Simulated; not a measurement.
Runs of the program on KAlO3. The structure is cubic, space group Pm-3m (No. 221). The conventional cell has a = 3.867 Å, b = 3.867 Å, c = 3.867 Å, α = 90.00°, β = 90.00°, γ = 90.00°. Around K (site symmetry m-3m) lie 12 O at 2.73 Å. Around Al (site symmetry m-3m) lie 6 O at 1.93 Å. O (site symmetry 4/mmm) has 2 Al at 1.93 Å as nearest neighbours. The cell comes from a database or a generator and needn't be the stable form of this composition.

```csv
task,level,cell,k mesh,cutoff (eV),points for each segment of the path,gap on the mesh (eV),pressure (GPa)
band structure,HSE06,as given,6 × 6 × 6,420,4,none,-
density of states,PBEsol,as given,6 × 6 × 6,420,-,none,-5.9
projected density of states,PBEsol,as given,7 × 7 × 7,420,-,none,(a)
relaxation of cell and atoms,r2SCAN,relaxed,7 × 7 × 7,500,-,none,0.0
band structure,LDA,as given,7 × 7 × 7,420,14,none,-10.8
```

Alike in all rows: potentials or basis built-in PAW; no spin polarisation; smearing fermi-dirac 0.05 eV.

Estimate the missing entries.

(a) -5.8.

Caveats: the PAW data sets come from PBE, with cores solved anew for the run's functional, which leaves a small shift of forces and pressure; the density of states is complete only up to the lowest level of the last band computed (some runs); the plane-wave basis is chosen anew once the cell has moved, so the energies of steps on either side of that aren't comparable (some runs).

A k mesh can miss the band edges.

A gap of «none» marks a metal or a gap under the smearing width.

Not every run made on this cell is shown here.

Time and hardware: 5 timed runs behind this (inputs of 5 atoms) took 0.99 to 60 s of wall time each (median 5.5 s), on 2 threads of various AMD EPYC, Arm Neoverse and Intel Xeon processors, plus one NVIDIA H100 GPU for one of the runs. For example: LDA band structure, 4.3 s on 2 threads; r2SCAN cell relaxation, 5.5 s on 2 threads; HSE06 band structure, 60 s on one NVIDIA H100 GPU, with 2 threads. Each time covers all that its run computed. The hosts were shared, and the program was a development build.
